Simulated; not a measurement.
# ZrH2 (quintet): from Hartree-Fock to the top rungs at scale of all distances = 1.497, def2-SVP

Aim: climb from Hartree-Fock through coupled cluster and multireference methods for ZrH2 (quintet) at one geometry and basis, and see what each rung misses.

Program: an electronic-structure code, Gaussian basis. Level of theory: def2-SVP, core rule «outside noble gas», up to 4 orbitals frozen. These are calculated values, not measurements.

To be run: UHF; CCSD(T) on ROHF; CCSD(T) on UHF; CISD; CCSDT(Q) on ROHF; CCSDT(Q) on UHF; CASSCF and MRCISD+Q, 6 electrons in 6 orbitals; CASSCF and NEVPT2, 6 electrons in 6 orbitals; CASSCF and MRCISD+Q, 6 electrons in 8 orbitals; CASSCF and NEVPT2, 6 electrons in 8 orbitals; Full CI.

18 further runs of the same task are left out: 2 for a known fault of the program, 12 that didn't finish, 4 set aside as unsound or not needed.

### Step 1. The geometry

The geometry derives from a PBE0/def2-TZVP stationary point (not a proven minimum). All distances are scaled together. No spin-orbit coupling is included. Elements past krypton take def2 core potentials.

3 atoms, charge 0, spin multiplicity 5.

Atoms are counted from 1 here; the program's logs count them from 0.

No contacts short enough for the rule that draws bonds.

In the tables R marks a restricted open-shell determinant and U an unrestricted one; 'pair' is the active space of 6 electrons in 6 orbitals; 'valence' is the active space of 6 electrons in 8 orbitals; energies count from the table's Hartree-Fock row.

### Step 2. UHF

in.yaml

```yaml
crystal:
  periodic: [false, false, false]
  atoms:
    - {symbol: Zr, position_ang: [0.000000, 0.000000, 0.000000]}
    - {symbol: H, position_ang: [0.000000, 0.000000, -2.947294]}
    - {symbol: H, position_ang: [0.000000, 0.000000, 2.947294]}
basis:
  gaussian: {orbitals: def2-SVP}
magnetization: {spin_polarized: true, initial_magnetization: 4}
hamiltonian: {xc: hf}
output: {orbitals: {seedname: orbitals}}
```

Launch:

```
> dft run in.yaml --threads 1 --pin off --events-out ev --progress --plain --max-ram 2393MiB
```

The program printed:

```text
Functional definition: HF
  name "HF"
  cite "Fock, Z. Phys. 61, 126 (1930) doi:10.1007/BF01340294"
  parent pbe
  exchange = exact_x
  correlation = 0
432 factors; integrals over basis functions are off by at most 2.3e-4 eV
mean field evaluation 1: about -1289.3327 eV, gradient 7.5e0 eV
mean field evaluation 2: about -1289.3413 eV, gradient 7.5e0 eV
mean field evaluation 4: about -1290.4148 eV, gradient 1.3e0 eV
mean field evaluation 8: about -1290.4899 eV, gradient 1.8e-2 eV
mean field evaluation 16: about -1290.4952 eV, gradient 3.1e-1 eV
mean field evaluation 32: about -1290.9604 eV, gradient 1.4e-2 eV
mean field evaluation 64: about -1290.8970 eV, gradient 2.2e-1 eV
mean field evaluation 96: about -1290.7814 eV, gradient 1.9e0 eV
mean field evaluation 128: about -1290.2453 eV, gradient 4.8e0 eV
mean field evaluation 160: about -1290.5594 eV, gradient 6.7e-1 eV
mean field evaluation 192: about -1290.8673 eV, gradient 2.0e-1 eV
mean field evaluation 224: about -1290.8600 eV, gradient 3.4e-1 eV
mean field evaluation 256: about -1289.8146 eV, gradient 2.0e-1 eV
mean field evaluation 288: about -1290.5147 eV, gradient 9.4e-1 eV
mean field evaluation 320: about -1289.6461 eV, gradient 4.3e-1 eV
mean field evaluation 352: about -1290.9197 eV, gradient 1.1e0 eV
mean field evaluation 384: about -1285.4672 eV, gradient 7.4e0 eV
mean field -1290.96036191 eV, -47.4419182558 hartree, gradient 6.3e-6 eV, S^2 6.217620; 11 other end points of the search recorded, 0 dependent functions left out
reference -1290.96036191 eV, -47.4419182558 hartree; 9, 5 occupied and 32, 36 virtual orbitals, 432 factors
Total energy: -1290.96036191 eV, -47.4419182558 hartree
```

Wall time 2 s (1 thread of Arm Neoverse V1, shared host).

From the report: ⟨S²⟩ of the determinant 6.218 (pure quintet: 6.00).

### Step 3. CCSD(T) on ROHF

in.yaml: that of step 2 with these lines changed.

```diff
@@ -8,4 +8,3 @@
   gaussian: {orbitals: def2-SVP}
-magnetization: {spin_polarized: true, initial_magnetization: 4}
-hamiltonian: {xc: hf}
-output: {orbitals: {seedname: orbitals}}
+magnetization: {spin_polarized: false, initial_magnetization: 4}
+correlation: {method: ccsd_t, electrons: outside_noble_gas}
```

Same command.

The program printed (excerpt; [...] marks lines left out):

```text
Functional definition: HF
  name "HF"
  cite "Fock, Z. Phys. 61, 126 (1930) doi:10.1007/BF01340294"
  parent pbe
[...]
432 factors; integrals over basis functions are off by at most 2.3e-4 eV
[...]
mean field -1290.75163625 eV, -47.4342477293 hartree, gradient 2.2e-6 eV, S^2 6.000000; 48 other end points of the search recorded, 0 dependent functions left out
[...]
determinant -1290.75163625 eV, -47.4342477293 hartree, with singles and doubles -1292.37560117 eV, -47.4939273392 hartree
determinant -1290.46476566 eV, -47.4237054294 hartree, with singles and doubles -1292.42778724 eV, -47.4958451419 hartree
determinant -1290.40382800 eV, -47.4214660118 hartree, with singles and doubles -1292.37370151 eV, -47.4938575281 hartree
determinant -1290.38070720 eV, -47.4206163381 hartree, with singles and doubles -1292.43082991 eV, -47.4959569580 hartree
[...]
determinant -1290.25671230 eV, -47.4160596097 hartree, with singles and doubles -1292.43205777 eV, -47.4960020811 hartree
determinant -1290.24829424 eV, -47.4157502515 hartree, with singles and doubles -1292.20867259 eV, -47.4877928271 hartree
determinant -1289.64742155 eV, -47.3936685876 hartree, with singles and doubles -1292.33917113 eV, -47.4925885602 hartree
determinant -1289.54926676 eV, -47.3900614657 hartree, with singles and doubles -1292.28548423 eV, -47.4906156030 hartree
[...]
4 core orbitals not correlated: weight in the atoms' cores, before any rotation towards them, 1.000 or more for the frozen orbitals, at most 0.000 for the correlated occupied ones
reference -1290.40382800 eV, -47.4214660118 hartree; 5, 1 occupied and 32, 36 virtual orbitals, 432 factors
second order -1.13259382 eV of doubles, -0.10921453 eV of singles
cycle   1  -2.03378185 eV  change    7.5e-7 eV  update   4.5e-6
[...]
cycle   3  -2.03377818 eV  change    1.3e-6 eV  update   2.3e-6
perturbative correction -0.08922043 eV, -0.0032787904 hartree
Total energy: -1292.52682660 eV, -47.4994847716 hartree
```

It took 14 s on 1 thread of Arm Neoverse V1, shared host.

From the report: correlation -2.1230 eV; T1 0.166; largest double amplitude 0.15.

### Step 4. CCSD(T) on UHF

in.yaml: that of step 3 with these lines changed.

```diff
@@ -8,3 +8,3 @@
   gaussian: {orbitals: def2-SVP}
-magnetization: {spin_polarized: false, initial_magnetization: 4}
+magnetization: {spin_polarized: true, initial_magnetization: 4}
 correlation: {method: ccsd_t, electrons: outside_noble_gas}
```

The command is unchanged.

The program printed (excerpt; [...] marks lines left out):

```text
Functional definition: HF
  name "HF"
  cite "Fock, Z. Phys. 61, 126 (1930) doi:10.1007/BF01340294"
  parent pbe
[...]
432 factors; integrals over basis functions are off by at most 2.3e-4 eV
[...]
mean field -1290.96036191 eV, -47.4419182558 hartree, gradient 3.3e-6 eV, S^2 6.217621; 63 other end points of the search recorded, 0 dependent functions left out
determinant -1290.96036191 eV, -47.4419182558 hartree, with singles and doubles -1292.56235569 eV, -47.5007904415 hartree
determinant -1290.88752074 eV, -47.4392413923 hartree, with singles and doubles -1292.48614460 eV, -47.4979897354 hartree
determinant -1290.87701755 eV, -47.4388554070 hartree, with singles and doubles -1292.49727697 eV, -47.4983988425 hartree
determinant -1290.80066034 eV, -47.4360493313 hartree, with singles and doubles -1292.47252156 eV, -47.4974890978 hartree
[...]
determinant -1290.79461961 eV, -47.4358273388 hartree, with singles and doubles -1292.51531278 eV, -47.4990616463 hartree
determinant -1290.59922908 eV, -47.4286468690 hartree, with singles and doubles -1292.36541738 eV, -47.4935530920 hartree
determinant -1290.48990933 eV, -47.4246294424 hartree, with singles and doubles -1292.28332840 eV, -47.4905363776 hartree
determinant -1290.45412429 eV, -47.4233143666 hartree, with singles and doubles -1292.21237343 eV, -47.4879288307 hartree
4 core orbitals not correlated: weight in the atoms' cores, before any rotation towards them, 0.999 or more for the frozen orbitals, at most 0.000 for the correlated occupied ones
reference -1290.96036191 eV, -47.4419182558 hartree; 5, 1 occupied and 32, 36 virtual orbitals, 432 factors
second order -0.98265011 eV of doubles, -0.00000000 eV of singles
cycle   1  -1.62265128 eV  change   -1.4e-6 eV  update   6.3e-6
cycle   2  -1.62265641 eV  change   -5.1e-6 eV  update   5.6e-6
perturbative correction -0.07294239 eV, -0.0026805834 hartree
Total energy: -1292.65596071 eV, -47.5042303623 hartree
```

It took 20 s on 1 thread of Arm Neoverse V1, shared host.

From the report: ⟨S²⟩ of the determinant 6.218 (pure quintet: 6.00); correlation -1.6956 eV; T1 0.075; largest double amplitude 0.13.

### Step 5. CISD

in.yaml: that of step 4 with these lines changed.

```diff
@@ -8,3 +8,3 @@
   gaussian: {orbitals: def2-SVP}
-magnetization: {spin_polarized: true, initial_magnetization: 4}
-correlation: {method: ccsd_t, electrons: outside_noble_gas}
+magnetization: {spin_polarized: false, initial_magnetization: 4}
+correlation: {active_space: {ras: {orbitals: [1, 4, 32], electrons: 6, max_holes: 2, max_particles: 2}, fixed_orbitals: true}}
```

Launched as before.

The program printed (excerpt; [...] marks lines left out):

```text
Functional definition: HF
  name "HF"
  cite "Fock, Z. Phys. 61, 126 (1930) doi:10.1007/BF01340294"
  parent pbe
[...]
432 factors; integrals over basis functions are off by at most 2.3e-4 eV
[...]
mean field -1290.75163625 eV, -47.4342477293 hartree, gradient 2.2e-6 eV, S^2 6.000000; 28 other end points of the search recorded, 0 dependent functions left out
reference -1290.75163625 eV, -47.4342477293 hartree; 9, 5 occupied and 32, 36 virtual orbitals, 432 factors
state -1292.41724870 eV, -47.4954578579 hartree
Total energy: -1292.41724870 eV, -47.4954578579 hartree
```

Wall time 4.6 s (1 thread of Arm Neoverse V1, shared host).

From the report: 15,824 determinants.

### Step 6. CCSDT(Q) on ROHF

in.yaml: that of step 5 with these lines changed.

```diff
@@ -9,2 +9,2 @@
 magnetization: {spin_polarized: false, initial_magnetization: 4}
-correlation: {active_space: {ras: {orbitals: [1, 4, 32], electrons: 6, max_holes: 2, max_particles: 2}, fixed_orbitals: true}}
+correlation: {method: ccsdt_q, electrons: outside_noble_gas}
```

Launched as before.

The program printed (excerpt; [...] marks lines left out):

```text
Functional definition: HF
  name "HF"
  cite "Fock, Z. Phys. 61, 126 (1930) doi:10.1007/BF01340294"
  parent pbe
[...]
715 factors; integrals over basis functions are off by at most 1.9e-7 eV
[...]
mean field -1290.75167868 eV, -47.4342492887 hartree, gradient 6.1e-6 eV, S^2 6.000000; 49 other end points of the search recorded, 0 dependent functions left out
[...]
determinant -1290.75167868 eV, -47.4342492887 hartree, with singles and doubles -1292.37564683 eV, -47.4939290173 hartree
determinant -1290.46482479 eV, -47.4237076024 hartree, with singles and doubles -1292.42783645 eV, -47.4958469505 hartree
determinant -1290.40388351 eV, -47.4214680516 hartree, with singles and doubles -1292.37375356 eV, -47.4938594410 hartree
determinant -1290.38076027 eV, -47.4206182883 hartree, with singles and doubles -1292.43087927 eV, -47.4959587721 hartree
[...]
determinant -1290.25676946 eV, -47.4160617101 hartree, with singles and doubles -1292.43210686 eV, -47.4960038851 hartree
determinant -1290.24836503 eV, -47.4157528529 hartree, with singles and doubles -1292.20873096 eV, -47.4877949722 hartree
determinant -1289.64747326 eV, -47.3936704880 hartree, with singles and doubles -1292.33921778 eV, -47.4925902745 hartree
determinant -1289.54931052 eV, -47.3900630737 hartree, with singles and doubles -1292.28553090 eV, -47.4906173179 hartree
[...]
4 core orbitals not correlated: weight in the atoms' cores, before any rotation towards them, 1.000 or more for the frozen orbitals, at most 0.000 for the correlated occupied ones
reference -1290.40388351 eV, -47.4214680516 hartree; 5, 1 occupied and 32, 36 virtual orbitals, 715 factors
second order -1.13260084 eV of doubles, -0.10921317 eV of singles
cycle   1  -1.50728514 eV  change   -2.6e-1 eV  update   9.2e-2
[...]
cycle  55  -2.19989407 eV  change   -1.2e-7 eV  update   1.8e-7
perturbative correction -0.01362771 eV, -0.0005008090 hartree
Total energy: -1292.61740529 eV, -47.5028134768 hartree
```

It took 29 s on 1 thread of Arm Neoverse V1, shared host.

From the report: correlation -2.2135 eV; T1 0.189; largest double amplitude 0.44.

### Step 7. CCSDT(Q) on UHF

in.yaml: that of step 6 with these lines changed.

```diff
@@ -8,3 +8,3 @@
   gaussian: {orbitals: def2-SVP}
-magnetization: {spin_polarized: false, initial_magnetization: 4}
+magnetization: {spin_polarized: true, initial_magnetization: 4}
 correlation: {method: ccsdt_q, electrons: outside_noble_gas}
```

Launched as before.

The program printed (excerpt; [...] marks lines left out):

```text
Functional definition: HF
  name "HF"
  cite "Fock, Z. Phys. 61, 126 (1930) doi:10.1007/BF01340294"
  parent pbe
[...]
715 factors; integrals over basis functions are off by at most 1.9e-7 eV
[...]
mean field -1290.96041483 eV, -47.4419202007 hartree, gradient 2.4e-6 eV, S^2 6.217625; 68 other end points of the search recorded, 0 dependent functions left out
determinant -1290.96041483 eV, -47.4419202007 hartree, with singles and doubles -1292.56240516 eV, -47.5007922594 hartree
determinant -1290.87707132 eV, -47.4388573832 hartree, with singles and doubles -1292.49732774 eV, -47.4984007082 hartree
determinant -1290.80071533 eV, -47.4360513521 hartree, with singles and doubles -1292.47259236 eV, -47.4974916998 hartree
determinant -1290.79467515 eV, -47.4358293798 hartree, with singles and doubles -1292.47630309 eV, -47.4976280667 hartree
[...]
determinant -1290.79467515 eV, -47.4358293798 hartree, with singles and doubles -1292.51536226 eV, -47.4990634646 hartree
determinant -1290.59928227 eV, -47.4286488240 hartree, with singles and doubles -1292.36546188 eV, -47.4935547273 hartree
determinant -1290.48997737 eV, -47.4246319427 hartree, with singles and doubles -1292.28338592 eV, -47.4905384914 hartree
determinant -1290.45418667 eV, -47.4233166590 hartree, with singles and doubles -1292.21243664 eV, -47.4879311533 hartree
4 core orbitals not correlated: weight in the atoms' cores, before any rotation towards them, 0.999 or more for the frozen orbitals, at most 0.000 for the correlated occupied ones
reference -1290.96041483 eV, -47.4419202007 hartree; 5, 1 occupied and 32, 36 virtual orbitals, 715 factors
second order -0.98265457 eV of doubles, -0.00000000 eV of singles
cycle   1  -1.23642615 eV  change   -2.5e-1 eV  update   7.8e-2
[...]
cycle  48  -1.75281218 eV  change    3.1e-7 eV  update   3.4e-7
perturbative correction -0.00399563 eV, -0.0001468366 hartree
Total energy: -1292.71722264 eV, -47.5064816970 hartree
```

It took 38 s on 1 thread of Arm Neoverse V1, shared host.

From the report: ⟨S²⟩ of the determinant 6.218 (pure quintet: 6.00); correlation -1.7568 eV; T1 0.094; largest double amplitude 0.15.

### Step 8. CASSCF and MRCISD+Q, 6 electrons in 6 orbitals

in.yaml: that of step 7 with these lines changed.

```diff
@@ -8,3 +8,3 @@
   gaussian: {orbitals: def2-SVP}
-magnetization: {spin_polarized: true, initial_magnetization: 4}
-correlation: {method: ccsdt_q, electrons: outside_noble_gas}
+magnetization: {spin_polarized: false, initial_magnetization: 4}
+correlation: {method: fic_mrcisd_q, electrons: outside_noble_gas, active_space: {window: {electrons: 6, orbitals: 6}}}
```

Same command.

The program printed (excerpt; [...] marks lines left out):

```text
Functional definition: HF
  name "HF"
  cite "Fock, Z. Phys. 61, 126 (1930) doi:10.1007/BF01340294"
  parent pbe
[...]
432 factors; integrals over basis functions are off by at most 2.3e-4 eV
[...]
mean field -1290.75163625 eV, -47.4342477293 hartree, gradient 2.2e-6 eV, S^2 6.000000; 28 other end points of the search recorded, 0 dependent functions left out
reference -1290.40382800 eV, -47.4214660118 hartree; 9, 5 occupied and 32, 36 virtual orbitals, 432 factors
state -1291.50335244 eV, -47.4618727896 hartree
contracted CI cycle   1: correlation 0.00000000 eV, 0.0000000000 hartree, residual 5.91e0 eV
contracted CI cycle   2: correlation -0.84075189 eV, -0.0308970621 hartree, residual 1.24e0 eV
contracted CI cycle   3: correlation -0.89630376 eV, -0.0329385557 hartree, residual 5.15e-1 eV
contracted CI cycle   4: correlation -0.90806201 eV, -0.0333706635 hartree, residual 2.52e-1 eV
[...]
contracted CI cycle  10: correlation -0.91223985 eV, -0.0335241961 hartree, residual 3.28e-2 eV
contracted CI cycle  11: correlation -0.91231520 eV, -0.0335269653 hartree, residual 3.25e-2 eV
contracted CI cycle  12: correlation -0.91239209 eV, -0.0335297910 hartree, residual 3.05e-2 eV
contracted CI cycle  13: correlation -0.91243614 eV, -0.0335314098 hartree, residual 1.90e-2 eV
contracted CI cycle  14: correlation -0.91245171 eV, -0.0335319817 hartree, residual 1.05e-2 eV
contracted CI cycle  15: correlation -0.91245613 eV, -0.0335321444 hartree, residual 5.99e-3 eV
contracted CI cycle  16: correlation -0.91245759 eV, -0.0335321980 hartree, residual 3.19e-3 eV
contracted CI cycle  17: correlation -0.91245800 eV, -0.0335322132 hartree, residual 1.72e-3 eV
contracted CI cycle  18: correlation -0.91245813 eV, -0.0335322179 hartree, residual 8.81e-4 eV
state -1291.50335244 eV, -47.4618727896 hartree; corrected -1292.45618580 eV, -47.4968887699 hartree
Total energy: -1292.45618580 eV, -47.4968887699 hartree
```

It took 8 s on 1 thread of Arm Neoverse V1, shared host.

From the report: 36 determinants; active occupations 1.89, 1.00, 1.00, 1.00, 1.00, 0.11.

### Step 9. CASSCF and NEVPT2, 6 electrons in 6 orbitals

in.yaml: that of step 8 with these lines changed.

```diff
@@ -9,2 +9,2 @@
 magnetization: {spin_polarized: false, initial_magnetization: 4}
-correlation: {method: fic_mrcisd_q, electrons: outside_noble_gas, active_space: {window: {electrons: 6, orbitals: 6}}}
+correlation: {method: sc_nevpt2, electrons: outside_noble_gas, active_space: {window: {electrons: 6, orbitals: 6}}}
```

Launched as before.

The program printed (excerpt; [...] marks lines left out):

```text
Functional definition: HF
  name "HF"
  cite "Fock, Z. Phys. 61, 126 (1930) doi:10.1007/BF01340294"
  parent pbe
[...]
432 factors; integrals over basis functions are off by at most 2.3e-4 eV
[...]
mean field -1290.75163625 eV, -47.4342477293 hartree, gradient 2.2e-6 eV, S^2 6.000000; 28 other end points of the search recorded, 0 dependent functions left out
reference -1290.40382800 eV, -47.4214660118 hartree; 9, 5 occupied and 32, 36 virtual orbitals, 432 factors
state -1291.50335244 eV, -47.4618727896 hartree
state -1291.50335244 eV, -47.4618727896 hartree; corrected -1292.07509540 eV, -47.4828839560 hartree
Total energy: -1292.07509540 eV, -47.4828839560 hartree
```

Run time: 7.5 s. Hardware: 1 thread of Arm Neoverse V1, shared host.

From the report: 36 determinants; active occupations 1.89, 1.00, 1.00, 1.00, 1.00, 0.11.

### Step 10. CASSCF and MRCISD+Q, 6 electrons in 8 orbitals

in.yaml: that of step 9 with these lines changed.

```diff
@@ -9,2 +9,2 @@
 magnetization: {spin_polarized: false, initial_magnetization: 4}
-correlation: {method: sc_nevpt2, electrons: outside_noble_gas, active_space: {window: {electrons: 6, orbitals: 6}}}
+correlation: {method: fic_mrcisd_q, electrons: outside_noble_gas, active_space: {window: {electrons: 6, orbitals: 8}, shells: [{species: H, l: s, shell: 1}, {species: Zr, l: s, shell: 5}, {species: Zr, l: d, shell: 4}]}}
```

Same command.

The program printed (excerpt; [...] marks lines left out):

```text
Functional definition: HF
  name "HF"
  cite "Fock, Z. Phys. 61, 126 (1930) doi:10.1007/BF01340294"
  parent pbe
[...]
715 factors; integrals over basis functions are off by at most 1.9e-7 eV
[...]
mean field -1290.75167868 eV, -47.4342492887 hartree, gradient 6.1e-6 eV, S^2 6.000000; 28 other end points of the search recorded, 0 dependent functions left out
reference -1290.75167868 eV, -47.4342492887 hartree; 9, 5 occupied and 32, 36 virtual orbitals, 715 factors
state -1291.53716572 eV, -47.4631154049 hartree
contracted CI cycle   1: correlation 0.00000000 eV, 0.0000000000 hartree, residual 5.88e0 eV
contracted CI cycle   2: correlation -0.82945372 eV, -0.0304818619 hartree, residual 1.22e0 eV
contracted CI cycle   3: correlation -0.88394682 eV, -0.0324844466 hartree, residual 4.85e-1 eV
contracted CI cycle   4: correlation -0.89422389 eV, -0.0328621219 hartree, residual 2.17e-1 eV
contracted CI cycle   5: correlation -0.89575592 eV, -0.0329184229 hartree, residual 8.57e-2 eV
contracted CI cycle   6: correlation -0.89602773 eV, -0.0329284119 hartree, residual 3.87e-2 eV
contracted CI cycle   7: correlation -0.89608665 eV, -0.0329305770 hartree, residual 1.89e-2 eV
contracted CI cycle   8: correlation -0.89610295 eV, -0.0329311760 hartree, residual 1.10e-2 eV
contracted CI cycle   9: correlation -0.89610892 eV, -0.0329313953 hartree, residual 6.08e-3 eV
contracted CI cycle  10: correlation -0.89611071 eV, -0.0329314610 hartree, residual 3.41e-3 eV
contracted CI cycle  11: correlation -0.89611116 eV, -0.0329314778 hartree, residual 1.56e-3 eV
contracted CI cycle  12: correlation -0.89611125 eV, -0.0329314812 hartree, residual 7.28e-4 eV
state -1291.53716572 eV, -47.4631154049 hartree; corrected -1292.46967564 eV, -47.4973845123 hartree
Total energy: -1292.46967564 eV, -47.4973845123 hartree
Checks for a lower state left out: starts, orbital_swaps
```

It took 4.6 s on 1 thread of Arm Neoverse V1, shared host.

From the report: 232 determinants; active occupations 1.89, 1.00, 1.00, 0.76, 0.76, 0.24, 0.24, 0.11.

(Part 1 of 2 ends here.)
